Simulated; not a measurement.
**SiBF₅: one molecule under many settings**

Aim: run SiBF₅ under a spread of inputs, and see what each costs and gives.

Program: an electronic-structure code, Gaussian basis. Level of theory: the settings change from run to run. These are calculated values, not measurements.

## Step 1: The relaxed structure

An earlier PBE0-D4 in a triple-zeta def2 set relaxation fixed the geometry.

SMILES `FB(F)[Si](F)(F)F`, 7 atoms, charge 0, spin multiplicity 1.

Atoms are counted from 1 here; the program's logs count them from 0.

Bond lengths: F1–B2 1.312 Å, B2–F3 1.313 Å, B2–Si4 2.028 Å, Si4–F5 1.577 Å, Si4–F6 1.577 Å, Si4–F7 1.575 Å. Angles: F1–B2–F3 118.0°, F1–B2–Si4 121.6°, F3–B2–Si4 120.5°, B2–Si4–F5 110.8°, B2–Si4–F6 110.8°, B2–Si4–F7 111.7°, F5–Si4–F6 107.8°, F5–Si4–F7 107.8°, F6–Si4–F7 107.8°.

Coordinates:

| atom | x (Å) | y (Å) | z (Å) |
| --- | --- | --- | --- |
| F1 | 1.46927 | -1.46100 | 0.77606 |
| B2 | 0.24222 | -1.06757 | 0.52832 |
| F3 | -0.74205 | -1.86234 | 0.88014 |
| Si4 | -0.14181 | 0.70941 | -0.36961 |
| F5 | -0.92384 | 0.49466 | -1.72197 |
| F6 | -1.02697 | 1.62564 | 0.55967 |
| F7 | 1.18449 | 1.49320 | -0.69821 |

## Step 2: RPA/6-31++G**

This run has atoms shaken by 0.15 Å, density fitting with def2-universal-jkfit, relativity set to scalar.

Contents of in.yaml:

```yaml
crystal:
  periodic: [false, false, false]
  atoms:
    - {symbol: F, position_ang: [1.551445, -1.319634, 0.673294]}
    - {symbol: B, position_ang: [0.401388, -1.249272, 0.604657]}
    - {symbol: F, position_ang: [-0.905575, -1.972557, 0.964297]}
    - {symbol: Si, position_ang: [-0.316872, 0.791748, -0.210119]}
    - {symbol: F, position_ang: [-1.222914, 0.798988, -1.928205]}
    - {symbol: F, position_ang: [-1.126816, 1.733157, 0.538771]}
    - {symbol: F, position_ang: [1.420879, 1.480480, -0.639723]}
basis:
  gaussian: {orbitals: "6-31++G**", fitting: {mean_field: def2-universal-jkfit}}
hamiltonian: {xc: {name: HF}, pseudopotentials: {relativity: scalar}}
correlation: {method: rpa}
```

Command:

```
> dft run in.yaml --threads 4 --pin off --events-out ev --progress --plain --max-ram 10444MiB
```

Output:

```text
Functional definition: HF
  name "HF"
  cite "Fock, Z. Phys. 61, 126 (1930) doi:10.1007/BF01340294"
  parent pbe
  exchange = exact_x
  correlation = 0
588 factors; integrals over basis functions are off by at most 4.5e-2 eV
mean field evaluation 1: about -22086.2397 eV, gradient 5.8e1 eV
mean field evaluation 2: about -22089.8579 eV, gradient 4.3e1 eV
mean field evaluation 4: about -22092.6115 eV, gradient 1.6e0 eV
mean field evaluation 8: about -22092.6204 eV, gradient 2.9e-6 eV
mean field -22092.62044054 eV, -811.8888262737 hartree, gradient 2.9e-6 eV, S^2 0.000000; 0 other end points of the search recorded, 0 dependent functions left out
11 core orbitals not correlated: weight in the atoms' cores, before any rotation towards them, 1.000 or more for the frozen orbitals, at most 0.000 for the correlated occupied ones
reference -22092.62044054 eV, -811.8888262737 hartree; 21, 21 occupied and 105, 105 virtual orbitals, 588 factors
Total energy: -22122.72569910 eV, -812.9951741200 hartree
Relativity: scalar
```

It took 0.8 s on 4 threads of Arm Neoverse V1, shared host; peak memory 0.41 GiB.

## Step 3: B2GP-PLYP/def2-TZVPD

Set apart from the defaults: atoms shaken by 0.15 Å, finite nuclei, a point charge of 0.50 e beside it.

Contents of in.yaml:

```yaml
crystal:
  periodic: [false, false, false]
  atoms:
    - {symbol: F, position_ang: [1.843348, -1.488335, 1.020713]}
    - {symbol: B, position_ang: [0.498197, -1.204771, 0.594857]}
    - {symbol: F, position_ang: [-0.585922, -1.782737, 0.678927]}
    - {symbol: Si, position_ang: [-0.135582, 0.603911, -0.281722]}
    - {symbol: F, position_ang: [-0.865194, 0.502439, -1.993963]}
    - {symbol: F, position_ang: [-1.090345, 1.790258, 0.698046]}
    - {symbol: F, position_ang: [1.346050, 1.570614, -0.968937]}
basis:
  gaussian: {orbitals: def2-TZVPD, nuclear_model: gaussian, point_charges: [{charge: 0.50, position_ang: [6.197, 0.409, 0.945]}]}
hamiltonian: {xc: {name: B2GP-PLYP}}
output: {forces: true}
```

The command is unchanged.

Output, shortened:

```text
Functional definition: B2GP-PLYP
  name "B2GP-PLYP"
  cite "Karton, Tarnopolsky, Lamère, Schatz & Martin, J. Phys. Chem. A 112, 12868 (2008) doi:10.1021/jp801805p"
  cite "Becke, Phys. Rev. A 38, 3098 (1988) doi:10.1103/PhysRevA.38.3098"
  cite "Lee, Yang & Parr, Phys. Rev. B 37, 785 (1988) doi:10.1103/PhysRevB.37.785"
[...]
1779 factors; integrals over basis functions are off by at most 9.9e-4 eV
[...]
mean field -22119.19449255 eV, -812.8654046725 hartree, gradient 4.3e-6 eV, S^2 0.000000; 0 other end points of the search recorded, 0 dependent functions left out
11 core orbitals not correlated: weight in the atoms' cores, before any rotation towards them, 1.000 or more for the frozen orbitals, at most 0.000 for the correlated occupied ones
reference -22119.19464887 eV, -812.8654104175 hartree; 21, 21 occupied and 248, 248 virtual orbitals, 1779 factors
second order -46.00291722 eV of doubles, -0.00000000 eV of singles
[...]
Total energy: -22135.75569907 eV, -813.4740177869 hartree
Atom 0 at     1.843348    -1.488335     1.020713 Å, force    -4.424778     0.336516    -1.231340 eV/Å
Atom 1 at     0.498197    -1.204771     0.594857 Å, force     5.697545     3.485022     0.064526 eV/Å
Atom 2 at    -0.585922    -1.782737     0.678927 Å, force    -2.636785    -3.748474     1.112183 eV/Å
Atom 3 at    -0.135582     0.603911    -0.281722 Å, force     0.987509     6.159365    -4.653414 eV/Å
Atom 4 at    -0.865194     0.502439    -1.993963 Å, force     1.405746    -0.231989     5.009111 eV/Å
Atom 5 at    -1.090345     1.790258     0.698046 Å, force     2.536366    -3.591672    -2.581713 eV/Å
Atom 6 at     1.346050     1.570614    -0.968937 Å, force    -3.550439    -2.427433     2.300204 eV/Å
Dipole moment:    -0.232480    -0.847124     0.547526 e Å
```

It took 24 s on 4 threads of Arm Neoverse V1, shared host; peak memory 1 GiB.

Largest force 7.782 eV/Å, dipole 4.97 D.

## Step 4: B3LYP5/def2-mTZVPP

Options: unrestricted orbitals, atoms shaken by 0.15 Å, high accuracy, the search for lower states set to off.

Contents of in.yaml:

```yaml
crystal:
  periodic: [false, false, false]
  atoms:
    - {symbol: F, position_ang: [1.375527, -1.509044, 0.483936]}
    - {symbol: B, position_ang: [0.229336, -1.076278, 0.564223]}
    - {symbol: F, position_ang: [-0.639396, -1.940464, 0.965555]}
    - {symbol: Si, position_ang: [-0.234756, 0.641105, -0.350371]}
    - {symbol: F, position_ang: [-1.029315, 0.526233, -1.821046]}
    - {symbol: F, position_ang: [-1.074496, 1.650609, 0.646246]}
    - {symbol: F, position_ang: [0.981290, 1.309372, -0.554326]}
basis:
  gaussian: {orbitals: def2-mTZVPP}
magnetization: {spin_polarized: true, initial_magnetization: 0}
hamiltonian: {xc: {name: B3LYP5}}
accuracy: high
scf: {lower_state_search: off}
output: {forces: true}
```

The command is unchanged.

Output, shortened:

```text
Functional definition: B3LYP5
  name "B3LYP5"
  cite "Stephens, Devlin, Chabalowski & Frisch, J. Phys. Chem. 98, 11623 (1994) doi:10.1021/j100096a001"
  cite "Becke, Phys. Rev. A 38, 3098 (1988) doi:10.1103/PhysRevA.38.3098"
  cite "Lee, Yang & Parr, Phys. Rev. B 37, 785 (1988) doi:10.1103/PhysRevB.37.785"
  cite "Vosko, Wilk & Nusair, Can. J. Phys. 58, 1200 (1980) doi:10.1139/p80-159"
[...]
3207 factors; integrals over basis functions are off by at most 1.4e-8 eV
[...]
mean field -22145.49503236 eV, -813.8319316834 hartree, gradient 5.6e-8 eV, S^2 0.000000; 0 other end points of the search recorded, 0 dependent functions left out
[...]
reference -22145.49507335 eV, -813.8319331898 hartree; 32, 32 occupied and 134, 134 virtual orbitals, 3207 factors
Total energy: -22145.49507335 eV, -813.8319331898 hartree
Atom 0 at     1.375527    -1.509044     0.483936 Å, force     5.671427    -1.288738    -0.148132 eV/Å
Atom 1 at     0.229336    -1.076278     0.564223 Å, force    -4.058133     1.274751    -1.046793 eV/Å
Atom 2 at    -0.639396    -1.940464     0.965555 Å, force    -1.860671    -0.849034     1.023410 eV/Å
Atom 3 at    -0.234756     0.641105    -0.350371 Å, force   -11.134120    -3.643966     1.197813 eV/Å
Atom 4 at    -1.029315     0.526233    -1.821046 Å, force     0.936194    -0.008043     2.122190 eV/Å
Atom 5 at    -1.074496     1.650609     0.646246 Å, force     0.273460    -1.064136    -0.995301 eV/Å
Atom 6 at     0.981290     1.309372    -0.554326 Å, force    10.171843     5.579165    -2.153186 eV/Å
Dipole moment:     0.247607    -0.150039     0.109483 e Å
Checks for a lower state left out: stability, starts, cluster_reference, orbital_swaps, neighbouring_geometries, increment
```

It took 9.5 s on 4 threads of Arm Neoverse V1, shared host; peak memory 0.86 GiB.

Largest force 11.800 eV/Å, dipole 1.49 D, ⟨S²⟩ 0.000.

## Step 5: r2SCANh/6-31++G**

Set apart from the defaults: D4 dispersion.

Contents of in.yaml:

```yaml
crystal:
  periodic: [false, false, false]
  atoms:
    - {symbol: F, position_ang: [1.469266, -1.460997, 0.776055]}
    - {symbol: B, position_ang: [0.242220, -1.067565, 0.528319]}
    - {symbol: F, position_ang: [-0.742054, -1.862341, 0.880138]}
    - {symbol: Si, position_ang: [-0.141811, 0.709409, -0.369609]}
    - {symbol: F, position_ang: [-0.923841, 0.494661, -1.721967]}
    - {symbol: F, position_ang: [-1.026970, 1.625639, 0.559672]}
    - {symbol: F, position_ang: [1.184490, 1.493195, -0.698208]}
basis:
  gaussian: {orbitals: "6-31++G**"}
hamiltonian: {xc: {name: r2SCANh}, dispersion: d4}
```

Launched as before.

Output, shortened:

```text
Functional definition: r2SCANh
  name "r2SCANh"
  cite "Bursch, Neugebauer, Ehlert & Grimme, J. Chem. Phys. 156, 134105 (2022) doi:10.1063/5.0086040"
  cite "Furness, Kaplan, Ning, Perdew & Sun, J. Phys. Chem. Lett. 11, 8208 (2020) doi:10.1021/acs.jpclett.0c02405"
  cite "Furness, Kaplan, Ning, Perdew & Sun, J. Phys. Chem. Lett. 11, 9248 (2020) doi:10.1021/acs.jpclett.0c03077"
  parent r2scan
[...]
1164 factors; their error is unknown
[...]
mean field -22139.11346270 eV, -813.5974133242 hartree, gradient 6.0e-5 eV, S^2 0.000000; 0 other end points of the search recorded, 0 dependent functions left out
reference -22139.11347972 eV, -813.5974139497 hartree; 32, 32 occupied and 105, 105 virtual orbitals, 1164 factors
Total energy: -22139.15304410 eV, -813.5988679138 hartree
```

Wall time 2.9 s (4 threads of Arm Neoverse V1, shared host); peak memory 0.41 GiB.

## Step 6: wB97M-V/ANO-RCC-VTZP

Edit in.yaml of step 5 so:

```diff
@@ -11,3 +11,3 @@
 basis:
-  gaussian: {orbitals: "6-31++G**"}
-hamiltonian: {xc: {name: r2SCANh}, dispersion: d4}
+  gaussian: {orbitals: ANO-RCC-VTZP}
+hamiltonian: {xc: {name: wB97M-V}}
```

The command is unchanged.

Output, shortened:

```text
Functional definition: wB97M-V
  name "wB97M-V"
  cite "Mardirossian & Head-Gordon, J. Chem. Phys. 144, 214110 (2016) doi:10.1063/1.4952647"
  cite "Becke, J. Chem. Phys. 107, 8554 (1997) doi:10.1063/1.475007"
  cite "Vydrov & Van Voorhis, J. Chem. Phys. 133, 244103 (2010) doi:10.1063/1.3521275"
  # Of w^i u^j: cxij and so on, Table III.
[...]
  gx(w, u) = 1 - cx + cx01*u + cx10*w
  gss(w, u) = css00 + css04*u^4 + css10*w + css20*w^2 + css43*w^4*u^3
  gos(w, u) = cos00 + cos10*w + (cos20 + cos21*u)*w^2 + (cos60 + cos61*u)*w^6
[...]
      + integral(e_c_pw_mod_opposite_spin*gos(b97_w_opposite, b97_u_opposite)) + vv10(b, c)
1682 factors; their error is unknown
333 factors; integrals over basis functions are off by at most 6.8e-6 eV
[...]
mean field -22178.82876633 eV, -815.0569238125 hartree, gradient 5.1e-5 eV, S^2 0.000000; 0 other end points of the search recorded, 0 dependent functions left out
reference -22178.82885346 eV, -815.0569270147 hartree; 32, 32 occupied and 182, 182 virtual orbitals, 1682 factors
Total energy: -22178.82885346 eV, -815.0569270147 hartree
Relativity: scalar
```

It took 15 s on 4 threads of Arm Neoverse V1, shared host; peak memory 0.75 GiB.

## Step 7: PBE0-DH/def2-TZVPD

This run has charge +1, multiplicity 2, atoms shaken by 0.03 Å, the search for lower states set to light.

Contents of in.yaml:

```yaml
crystal:
  periodic: [false, false, false]
  atoms:
    - {symbol: F, position_ang: [1.485426, -1.463400, 0.748255]}
    - {symbol: B, position_ang: [0.205827, -1.057344, 0.539914]}
    - {symbol: F, position_ang: [-0.735507, -1.860512, 0.856305]}
    - {symbol: Si, position_ang: [-0.160625, 0.728009, -0.372017]}
    - {symbol: F, position_ang: [-0.925741, 0.510446, -1.706000]}
    - {symbol: F, position_ang: [-1.056704, 1.608765, 0.524422]}
    - {symbol: F, position_ang: [1.231814, 1.424118, -0.679714]}
basis:
  gaussian: {orbitals: def2-TZVPD}
total_charge: 1
magnetization: {spin_polarized: true, initial_magnetization: 1}
hamiltonian: {xc: {name: PBE0-DH}}
scf: {lower_state_search: light}
```

Launched as before.

Output, shortened:

```text
Functional definition: PBE0-DH
  name "PBE0-DH"
  cite "Brémond & Adamo, J. Chem. Phys. 135, 024106 (2011) doi:10.1063/1.3604569"
  cite "Perdew, Burke & Ernzerhof, Phys. Rev. Lett. 77, 3865 (1996) doi:10.1103/PhysRevLett.77.3865"
[...]
1782 factors; integrals over basis functions are off by at most 9.4e-4 eV
[...]
mean field -22116.96365984 eV, -812.7834230828 hartree, gradient 4.7e-6 eV, S^2 0.756132; 1 other end points of the search recorded, 0 dependent functions left out
11 core orbitals not correlated: weight in the atoms' cores, before any rotation towards them, 1.000 or more for the frozen orbitals, at most 0.000 for the correlated occupied ones
reference -22116.96369306 eV, -812.7834243037 hartree; 21, 20 occupied and 248, 249 virtual orbitals, 1782 factors
second order -47.36949440 eV of doubles, -0.00000000 eV of singles
Total energy: -22122.88487986 eV, -813.0010239051 hartree
```

It took 17 s on 4 threads of Arm Neoverse V1, shared host; peak memory 1.1 GiB.

⟨S²⟩ 0.756.

## Step 8: revPBE0/cc-pCVTZ

Set apart from the defaults: atoms shaken by 0.08 Å.

Contents of in.yaml:

```yaml
crystal:
  periodic: [false, false, false]
  atoms:
    - {symbol: F, position_ang: [1.443332, -1.428382, 0.760506]}
    - {symbol: B, position_ang: [0.274877, -1.079380, 0.595111]}
    - {symbol: F, position_ang: [-0.830022, -1.929636, 0.902408]}
    - {symbol: Si, position_ang: [-0.124104, 0.669210, -0.325430]}
    - {symbol: F, position_ang: [-0.802443, 0.348870, -1.614327]}
    - {symbol: F, position_ang: [-1.038416, 1.528314, 0.677540]}
    - {symbol: F, position_ang: [1.252476, 1.523112, -0.746695]}
basis:
  gaussian: {orbitals: cc-pCVTZ}
hamiltonian: {xc: {name: revPBE0}}
```

The command is unchanged.

Output, shortened:

```text
Functional definition: revPBE0
  name "revPBE0"
  cite "Zhang & Yang, Phys. Rev. Lett. 80, 890 (1998) doi:10.1103/PhysRevLett.80.890"
  cite "Adamo & Barone, J. Chem. Phys. 110, 6158 (1999) doi:10.1063/1.478522"
  cite "Perdew, Burke & Ernzerhof, Phys. Rev. Lett. 77, 3865 (1996) doi:10.1103/PhysRevLett.77.3865"
[...]
1690 factors; their error is unknown
[...]
mean field -22143.38217013 eV, -813.7542854287 hartree, gradient 8.7e-5 eV, S^2 0.000000; 0 other end points of the search recorded, 0 dependent functions left out
reference -22143.38220322 eV, -813.7542866447 hartree; 32, 32 occupied and 285, 285 virtual orbitals, 1690 factors
Total energy: -22143.38220322 eV, -813.7542866447 hartree
```

Wall time 3.6 s (4 threads of Arm Neoverse V1, shared host); peak memory 0.75 GiB.

## Step 9: r2SCAN50/aug-cc-pVTZ

This run has unrestricted orbitals, the search for lower states set to full.

Contents of in.yaml:

```yaml
crystal:
  periodic: [false, false, false]
  atoms:
    - {symbol: F, position_ang: [1.469266, -1.460997, 0.776055]}
    - {symbol: B, position_ang: [0.242220, -1.067565, 0.528319]}
    - {symbol: F, position_ang: [-0.742054, -1.862341, 0.880138]}
    - {symbol: Si, position_ang: [-0.141811, 0.709409, -0.369609]}
    - {symbol: F, position_ang: [-0.923841, 0.494661, -1.721967]}
    - {symbol: F, position_ang: [-1.026970, 1.625639, 0.559672]}
    - {symbol: F, position_ang: [1.184490, 1.493195, -0.698208]}
basis:
  gaussian: {orbitals: aug-cc-pVTZ}
magnetization: {spin_polarized: true, initial_magnetization: 0}
hamiltonian: {xc: {name: r2SCAN50}}
scf: {lower_state_search: full}
output: {forces: true}
```

The command is unchanged.

Output, shortened:

```text
Functional definition: r2SCAN50
  name "r2SCAN50"
  cite "Bursch, Neugebauer, Ehlert & Grimme, J. Chem. Phys. 156, 134105 (2022) doi:10.1063/5.0086040"
  cite "Furness, Kaplan, Ning, Perdew & Sun, J. Phys. Chem. Lett. 11, 8208 (2020) doi:10.1021/acs.jpclett.0c02405"
  cite "Furness, Kaplan, Ning, Perdew & Sun, J. Phys. Chem. Lett. 11, 9248 (2020) doi:10.1021/acs.jpclett.0c03077"
  parent r2scan
[...]
1710 factors; their error is unknown
[...]
mean field -22142.62685440 eV, -813.7265280878 hartree, gradient 3.2e-5 eV, S^2 0.000000; 0 other end points of the search recorded, 0 dependent functions left out
[...]
reference -22142.62686969 eV, -813.7265286496 hartree; 32, 32 occupied and 294, 294 virtual orbitals, 1710 factors
Total energy: -22142.62686969 eV, -813.7265286496 hartree
Atom 0 at     1.469266    -1.460997     0.776055 Å, force    -0.712966     0.202380    -0.130799 eV/Å
Atom 1 at     0.242220    -1.067565     0.528319 Å, force     0.114267    -0.521728     0.263342 eV/Å
Atom 2 at    -0.742054    -1.862341     0.880138 Å, force     0.579112     0.434273    -0.190311 eV/Å
Atom 3 at    -0.141811     0.709409    -0.369609 Å, force    -0.078876     0.327595    -0.165953 eV/Å
Atom 4 at    -0.923841     0.494661    -1.721967 Å, force     0.267389     0.104449     0.459975 eV/Å
Atom 5 at    -1.026970     1.625639     0.559672 Å, force     0.303902    -0.292829    -0.341006 eV/Å
Atom 6 at     1.184490     1.493195    -0.698208 Å, force    -0.472830    -0.254140     0.104754 eV/Å
Dipole moment:     0.037332    -0.135863     0.069137 e Å
```

It took 24 s on 4 threads of Arm Neoverse V1, shared host; peak memory 1.6 GiB.

Largest force 0.753 eV/Å, dipole 0.75 D, ⟨S²⟩ 0.000.

## Step 10: r2SCANh/6-31++G**

This run has D3(BJ) dispersion, the search for lower states set to off.

Edit in.yaml of step 9 so:

```diff
@@ -11,6 +11,5 @@
 basis:
-  gaussian: {orbitals: aug-cc-pVTZ}
-magnetization: {spin_polarized: true, initial_magnetization: 0}
-hamiltonian: {xc: {name: r2SCAN50}}
-scf: {lower_state_search: full}
+  gaussian: {orbitals: "6-31++G**"}
+hamiltonian: {xc: {name: r2SCANh}, dispersion: d3bj}
+scf: {lower_state_search: off}
 output: {forces: true}
```

The command is unchanged.

Output, shortened:

```text
Warning: the engine holds no damping parameters fitted to this dispersion correction and functional, so the run takes those fitted to r2scanh beside the three-body term, which d3bj leaves out (hamiltonian.dispersion, under Limitations)
Functional definition: r2SCANh
  name "r2SCANh"
  cite "Bursch, Neugebauer, Ehlert & Grimme, J. Chem. Phys. 156, 134105 (2022) doi:10.1063/5.0086040"
  cite "Furness, Kaplan, Ning, Perdew & Sun, J. Phys. Chem. Lett. 11, 8208 (2020) doi:10.1021/acs.jpclett.0c02405"
  cite "Furness, Kaplan, Ning, Perdew & Sun, J. Phys. Chem. Lett. 11, 9248 (2020) doi:10.1021/acs.jpclett.0c03077"
  parent r2scan
[...]
1164 factors; their error is unknown
[...]
mean field -22139.11346262 eV, -813.5974133213 hartree, gradient 1.2e-6 eV, S^2 0.000000; 0 other end points of the search recorded, 0 dependent functions left out
[...]
reference -22139.11347964 eV, -813.5974139468 hartree; 32, 32 occupied and 105, 105 virtual orbitals, 1164 factors
Total energy: -22139.14728314 eV, -813.5986562022 hartree
Atom 0 at     1.469266    -1.460997     0.776055 Å, force     0.375570    -0.091260     0.061520 eV/Å
Atom 1 at     0.242220    -1.067565     0.528319 Å, force    -0.066214     0.330231    -0.166829 eV/Å
Atom 2 at    -0.742054    -1.862341     0.880138 Å, force    -0.312027    -0.218396     0.095050 eV/Å
Atom 3 at    -0.141811     0.709409    -0.369609 Å, force     0.168075    -0.732837     0.370895 eV/Å
Atom 4 at    -0.923841     0.494661    -1.721967 Å, force    -0.384350    -0.107797    -0.658392 eV/Å
Atom 5 at    -1.026970     1.625639     0.559672 Å, force    -0.434400     0.443707     0.454683 eV/Å
Atom 6 at     1.184490     1.493195    -0.698208 Å, force     0.653346     0.376353    -0.156926 eV/Å
Dipole moment:     0.037855    -0.148315     0.075322 e Å
Checks for a lower state left out: stability, starts, cluster_reference, orbital_swaps, neighbouring_geometries, increment
```

Wall time 2.7 s (4 threads of Arm Neoverse V1, shared host); peak memory 0.41 GiB.

Largest force 0.838 eV/Å, dipole 0.82 D.

## Step 11: All runs side by side

| level | charge | multiplicity | geometry | functions | energy (eV) | time |
| --- | --- | --- | --- | --- | --- | --- |
| RPA/6-31++G** | 0 | 1 | shaken | 137 | -22122.726 | 0.8 s |
| B2GP-PLYP/def2-TZVPD | 0 | 1 | shaken, point charge | 280 | -22135.756 | 24 s |
| B3LYP5/def2-mTZVPP | 0 | 1 | shaken | 166 | -22145.495 | 9.5 s |
| r2SCANh/6-31++G** | 0 | 1 | relaxed | 137 | -22139.153 | 2.9 s |
| wB97M-V/ANO-RCC-VTZP | 0 | 1 | relaxed | 214 | -22178.829 | 15 s |
| PBE0-DH/def2-TZVPD | 1 | 2 | shaken | 280 | -22122.885 | 17 s |
| revPBE0/cc-pCVTZ | 0 | 1 | shaken | 317 | -22143.382 | 3.6 s |
| r2SCAN50/aug-cc-pVTZ | 0 | 1 | relaxed | 326 | -22142.627 | 24 s |
| r2SCANh/6-31++G** | 0 | 1 | relaxed | 137 | -22139.147 | 2.7 s |

## Step 12: What came out

| quantity | value |
| --- | --- |
| runs | 9 |
| quickest | RPA/6-31++G**, 0.8 s |
| slowest | B2GP-PLYP/def2-TZVPD, 24 s |
| spread of total energies, same state and geometry | 39.7 eV |
| dipole, same state and geometry | 0.75 to 0.82 D |

**Reading.** B2GP-PLYP/def2-TZVPD took 30 times as long as RPA/6-31++G**. The jobs differ in tasks and options as well as level. The totals spread over 40 eV; they can't be compared across methods or bases. Some of these runs are scalar-relativistic and others not, which shifts the totals of all-electron atoms past neon by several eV an atom and more; core potentials, where a basis has them, take the core out of the total altogether. At the PBE0-D4/def2-TZVP geometry and in the same state, the sound runs without point charges leave forces up to 0.84 eV/Å (r2SCANh/6-31++G**), against 11.8 eV/Å where the atoms were moved.
